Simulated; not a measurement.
Crystal: CaPb.

```
Pb Ca
1.0
     3.56664    0.00000    0.00000
     0.00000    3.56664    0.00000
     0.00000    0.00000    4.62751
Pb Ca
1 1
Direct
  0.50000 0.50000 0.50000
  0.00000 0.00000 0.00000
```

The cell comes from a database or a generator and needn't be the stable form of this composition.

```yaml
Program: an electronic-structure code
Task: single point
Functional: PBE
Potentials_or_basis: all-electron LAPW, scalar-relativistic
Cutoff: 147 eV (chosen from the basis error)
Basis_error_allowed: 0.001 eV/atom
k_mesh: 8 × 8 × 6
Occupations: fermi-dirac, width 0.05 eV
Spin: no spin polarisation
```

On this cell: pressure 0.9 GPa; largest force under 0.003 eV/Å; band gap on the k mesh none (metal or under the smearing width).

The same run follows on a disturbed copy (atoms moved at random, drawn with an rms of 0.05 Å):

```
Pb Ca
1.0
     3.56664    0.00000    0.00000
     0.00000    3.56664    0.00000
     0.00000    0.00000    4.62751
Pb Ca
1 1
Direct
  0.50443 0.50229 0.50291
  0.01138 0.99508 0.00090
```

Problem. What does the disturbed cell give?

Solution. The energy (extrapolated to zero smearing) moves by +0.6 meV/atom; pressure 0.9 GPa; largest force 0.068 eV/Å; band gap on the k mesh none (metal or under the smearing width).

Forces on the atoms (eV/Å):
```
Pb   0.042 -0.044 -0.030
Ca  -0.042  0.044  0.030
```

Stress tensor (GPa, compression positive):
```
 1.01 -0.01 -0.01
-0.01  1.01  0.01
-0.01  0.01  0.61
```

Time and hardware: of two timed runs behind this (PBE single point; inputs of 2 atoms), the shorter needed 16 s of wall time and the longer 77 s, on one thread of Arm Neoverse V1. Launch command: `dft run input.yaml --threads 1 --pin off --max-ram 3072MiB --backend cpu --events-out ev --progress --plain --runs-dir out`. The hosts were shared with other jobs. The program was a development build.
